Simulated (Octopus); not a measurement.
# Ga3Ge (Pm-3m) in Octopus: reference runs

Reference runs on Ga3Ge: the cell as given.

Everything below comes from runs of Octopus 16.4. Logs are shortened: lines on timing, memory, paths and dates and some standing lists are left out, and cuts for length are marked.

### 1 Starting point

Symmetry: Pm-3m, No. 221, cubic system. Conventional cell: a = 4.233 Å, b = 4.233 Å, c = 4.233 Å, α = 90.00°, β = 90.00°, γ = 90.00°. Ge (site symmetry m-3m) is surrounded by 12 Ga at 2.99 Å. Ga (site symmetry 4/mmm) is surrounded by 4 Ge at 2.99 Å and 8 Ga at 2.99 Å.

The cell comes from a database or a generator and needn't be the stable form of this composition.

### 2 Single point, PBEsol

Input file inp:

```
CalculationMode = gs
UnitsOutput = eV_Angstrom
PeriodicDimensions = 3
ExperimentalFeatures = yes
PseudopotentialSet = pseudodojo_pbesol
%LatticeParameters
 1*angstrom | 1*angstrom | 1*angstrom
%
%LatticeVectors
 4.232536 | 0 | 0
 0 | 4.232536 | 0
 0 | 0 | 4.232536
%
%ReducedCoordinates
 "Ge" | 0 | 0 | 0
 "Ga" | 0.5 | 0.5 | 0
 "Ga" | 0.5 | 0 | 0.5
 "Ga" | 0 | 0.5 | 0.5
%
%Spacing
 0.12092960*angstrom | 0.12092960*angstrom | 0.12092960*angstrom
%
DerivativesOrder = 8
%KPointsGrid
 6 | 6 | 6
%
KPointsUseSymmetries = yes
XCFunctional = gga_x_pbe_sol + gga_c_pbe_sol
SmearingFunction = fermi_dirac
Smearing = 0.05*eV
ExtraStates = 8
Eigensolver = chebyshev_filter
ConvRelDens = 3e-7
MaximumIter = 120
```

Potentials or basis: pseudodojo_pbesol (PseudoDojo 0.4, PBEsol).

The run is started by

```sh
$ OMP_NUM_THREADS=1 octopus > out.log
```

out.log:

```text
Running octopus

Version                : 16.4
Optional libraries     :

************************** Calculation Mode **************************
Input: [CalculationMode = gs]
**********************************************************************

Input: [SpinComponents = unpolarized]

******************************* Space ********************************
Octopus will run in 3 dimension(s).
Octopus will treat the system as periodic in 3 dimension(s).
**********************************************************************

Input: [AllElectronType = no]
Input: [PseudopotentialSet = pseudodojo_pbesol]
Reading Coordinates from ReducedCoordinates block

****************************** Species *******************************
  Species 'Ge'
    type             : pseudopotential
    file             : 'Ge.upf'
    file format      : UPF2
    valence charge   : 14.0
    atomic number    :  32
    form on file     : kleinman-bylander
    lmax             : 2
    llocal           : -1
    projectors per l : 2
    total projectors : 6
    application form : kleinman-bylander
    orbitals         :  9
    bound orbitals   :  9

  Species 'Ga'
    type             : pseudopotential
    file             : 'Ga.upf'
    file format      : UPF2
    valence charge   : 13.0
    atomic number    :  31
    form on file     : kleinman-bylander
    lmax             : 2
    llocal           : -1
    projectors per l : 2
    total projectors : 6
    application form : kleinman-bylander
    orbitals         :  9
    bound orbitals   :  9

**********************************************************************

***************************** Symmetries *****************************
Space group No.  221
International: Pm-3m
Schoenflies: Oh^1
Info: The system has    48 symmorphic symmetries that can be used.
  Index                Rotation matrix                      Fractional translations
    1 :     1   0   0     0   1   0     0   0   1      0.000000    0.000000    0.000000
    2 :    -1   0   0     0  -1   0     0   0  -1      0.000000    0.000000    0.000000
    3 :     0   1   0    -1   0   0     0   0   1      0.000000    0.000000    0.000000
    4 :     0  -1   0     1   0   0     0   0  -1      0.000000    0.000000    0.000000
    5 :    -1   0   0     0  -1   0     0   0   1      0.000000    0.000000    0.000000
    6 :     1   0   0     0   1   0     0   0  -1      0.000000    0.000000    0.000000
[... 40 lines left out ...]
   47 :     1   0   0     0   0   1     0  -1   0      0.000000    0.000000    0.000000
   48 :    -1   0   0     0   0  -1     0   1   0      0.000000    0.000000    0.000000
Info: The system also has     0 nonsymmorphic symmetries (not used for electrons).
**********************************************************************

Input: [CurvMethod = curv_affine]
Input: [DerivativesStencil = stencil_star]

****************************** Lattice *******************************
  Lattice Vectors [A]
    4.232536    0.000000    0.000000
    0.000000    4.232536    0.000000
    0.000000    0.000000    4.232536
  Cell volume =            75.8232 [A^3]
  Reciprocal-Lattice Vectors [A^-1]
    1.484497    0.000000    0.000000
    0.000000    1.484497    0.000000
    0.000000    0.000000    1.484497
  Cell angles [degree]
    alpha =   90.000
    beta  =   90.000
[... 109 lines left out ...]
      Block       5 contains       4 states:      17 -      20
      Block       6 contains       4 states:      21 -      24
      Block       7 contains       4 states:      25 -      28
      Block       8 contains       4 states:      29 -      32
      Block       9 contains       3 states:      33 -      35
Info: Ground-state allocation done.
Info: Could not find 'restart/gs' directory for restart.
Info: No restart information will be read.

** Warning:
**   Unable to read wavefunctions.
**   Starting from scratch!

**************************** Eigensolver *****************************
Input: [Eigensolver = chebyshev_filter]
Input: [SubspaceDiagonalization = standard]
**********************************************************************

Input: [MixField = potential] (what to mix during SCF cycles)
Input: [MixingScheme = broyden]
Info: Mixing uses    4 steps and restarts after   20 steps.
Input: [LCAOStart = lcao_states]
Input: [LCAOScaleFactor = 1.000]
Input: [LCAOMaximumOrbitalRadius = 10.58 A]
Info: Unnormalized total charge =     53.014742
Info: Renormalized total charge =     53.000000

** Warning:
**   Symmetrization discrepancy ratio (scalar) =  8.68707E-06

Info: Setting up Hamiltonian.
Info: Performing initial LCAO calculation with     36 orbitals.
Info: Getting Hamiltonian matrix elements.

Eigenvalues [eV]
 #st  Spin   Eigenvalue      Occupation
#k =       1, k = (  0.000000,  0.000000,  0.000000)
   1   --   -20.170295       2.000000
   2   --   -20.170295       2.000000
   3   --   -20.170295       2.000000
   4   --   -20.169252       2.000000
   5   --   -20.169252       2.000000
   6   --   -10.194238       2.000000
[... 27 lines left out ...]
  34   --    16.067820       0.000000
  35   --    16.067820       0.000000
#k =       2, k = (  0.166667,  0.000000,  0.000000)
   1   --   -19.758492       2.000000
   2   --   -19.758260       2.000000
   3   --   -19.276549       2.000000
   4   --   -19.276549       2.000000
   5   --   -19.118528       2.000000
   6   --    -9.803091       2.000000
[... 27 lines left out ...]
  34   --    16.285095       0.000000
  35   --    16.285095       0.000000
[... 18 further k-points ...]
Fermi energy =     8.996676 eV
Info: Ground-state restart information will be written to 'restart/gs'.
Info: SCF using complex wavefunctions.
Info: Starting SCF iteration.

** Warning:
**   Symmetrization discrepancy ratio (scalar) =  2.66459E-03

*********************** SCF CYCLE ITER #    1 ************************
 etot  = -8.61775850E+03 abs_ev   =  2.73E+02 rel_ev   =  5.38E-01
 ediff =        3.17E+02 abs_dens =  1.14E+00 rel_dens =  2.15E-02
Matrix vector products: 500
Converged eigenvectors: 0

#  State  KPoint  Eigenvalue [eV]  Occupation    Error
      1      17      -20.176832    2.000000   ( 4.5E-04)
      1      18      -20.176814    2.000000   ( 7.9E-04)
      1      19      -20.176776    2.000000   ( 1.3E-03)
      1      20      -20.176758    2.000000   ( 2.1E-04)
      2      20      -20.176758    2.000000   ( 2.1E-04)
      3      20      -20.176751    2.000000   ( 6.4E-04)
      1      14      -20.176412    2.000000   ( 3.2E-04)
      1      15      -20.176391    2.000000   ( 4.6E-04)
[... 23 lines left out ...]
     35      20       14.237410    0.000000   ( 2.2E-01)
     35      16       14.478302    0.000000   ( 4.1E+00)
     34       2       14.601089    0.000000   ( 1.1E+00)
     35       2       14.601089    0.000000   ( 1.1E+00)
     35       4       15.055967    0.000000   ( 1.6E+00)
     34       1       15.803410    0.000000   ( 9.6E-01)
     35       1       15.803410    0.000000   ( 9.6E-01)
     35      19       17.594015    0.000000   ( 6.5E+00)

Density of states:

-------------------%--------------------------------------------------
-------------------%--------------------------------------------------
-------------------%--------------------------------------------------
-------------------%--------------------------------------------------
-------------------%--------------------------------------------------
%-----------------%%--------------------------------------------------
%-----------------%%--------------------------------------------------
%-----------------%%--------------------------------------------------
%-----------------%%--------------------------------------------------
%-----------------%%--------------%-----%--%---%-%%%%%%%%-------------
                                             ^

Fermi energy =     4.208036 eV

**********************************************************************

*********************** SCF CYCLE ITER #    2 ************************
 etot  = -8.63871121E+03 abs_ev   =  1.27E+01 rel_ev   =  2.44E-02
 ediff =        7.70E-01 abs_dens =  1.37E-01 rel_dens =  2.58E-03
Matrix vector products: 500
Converged eigenvectors: 0
[... 151 lines left out ...]
*********************** SCF CYCLE ITER #   15 ************************
 etot  = -8.65978251E+03 abs_ev   =  7.56E-05 rel_ev   =  1.41E-07
 ediff =        9.29E-06 abs_dens =  7.51E-06 rel_dens =  1.42E-07
Matrix vector products: 500
Converged eigenvectors: 80

#  State  KPoint  Eigenvalue [eV]  Occupation    Error
      1       1      -20.556223    2.000000   ( 2.8E-08)
      2       1      -20.556223    2.000000   ( 2.8E-08)
      1       2      -20.556126    2.000000   ( 2.7E-08)
      1       5      -20.555933    2.000000   ( 2.9E-08)
      1       9      -20.555836    2.000000   ( 3.0E-08)
      1      17      -20.555718    2.000000   ( 2.8E-08)
      1      18      -20.555701    2.000000   ( 2.8E-08)
      1       3      -20.555672    2.000000   ( 2.9E-08)
[... 23 lines left out ...]
     33      20       13.826350    0.000000   ( 4.5E-02)
     34      20       13.869500    0.000000   ( 4.5E-02)
     35      20       13.869500    0.000000   ( 4.5E-02)
     35       4       14.219564    0.000000   ( 6.2E-02)
     34       2       14.245447    0.000000   ( 6.0E-02)
     35       2       14.245447    0.000000   ( 6.0E-02)
     34       1       15.511518    0.000000   ( 6.6E-02)
     35       1       15.511518    0.000000   ( 6.6E-02)

Density of states:

-------------------%--------------------------------------------------
-------------------%--------------------------------------------------
-------------------%--------------------------------------------------
-------------------%--------------------------------------------------
-------------------%--------------------------------------------------
-------------------%--------------------------------------------------
-------------------%--------------------------------------------------
%------------------%--------------------------------------------------
%------------------%--------------------------------------------------
%------------------%-----------------------------------%--------------
                                               ^

Fermi energy =     4.060455 eV

**********************************************************************

Info: SCF converged in   15 iterations

** Warning:
**   Some of the states are not fully converged!

Info: Number of matrix-vector products:       7500
Info: Finished writing information to 'restart/gs'.

Octopus emitted 18 warnings.
```

Run time: 8.4 min. Hardware: 1 thread of AMD EPYC 7R43 (Zen 3), shared host; peak memory 1.3 GiB.

Results:

```yaml
Free_energy: -8659.7986 eV
Band_gap_on_the_k_mesh: none (metal or under the smearing width)
```
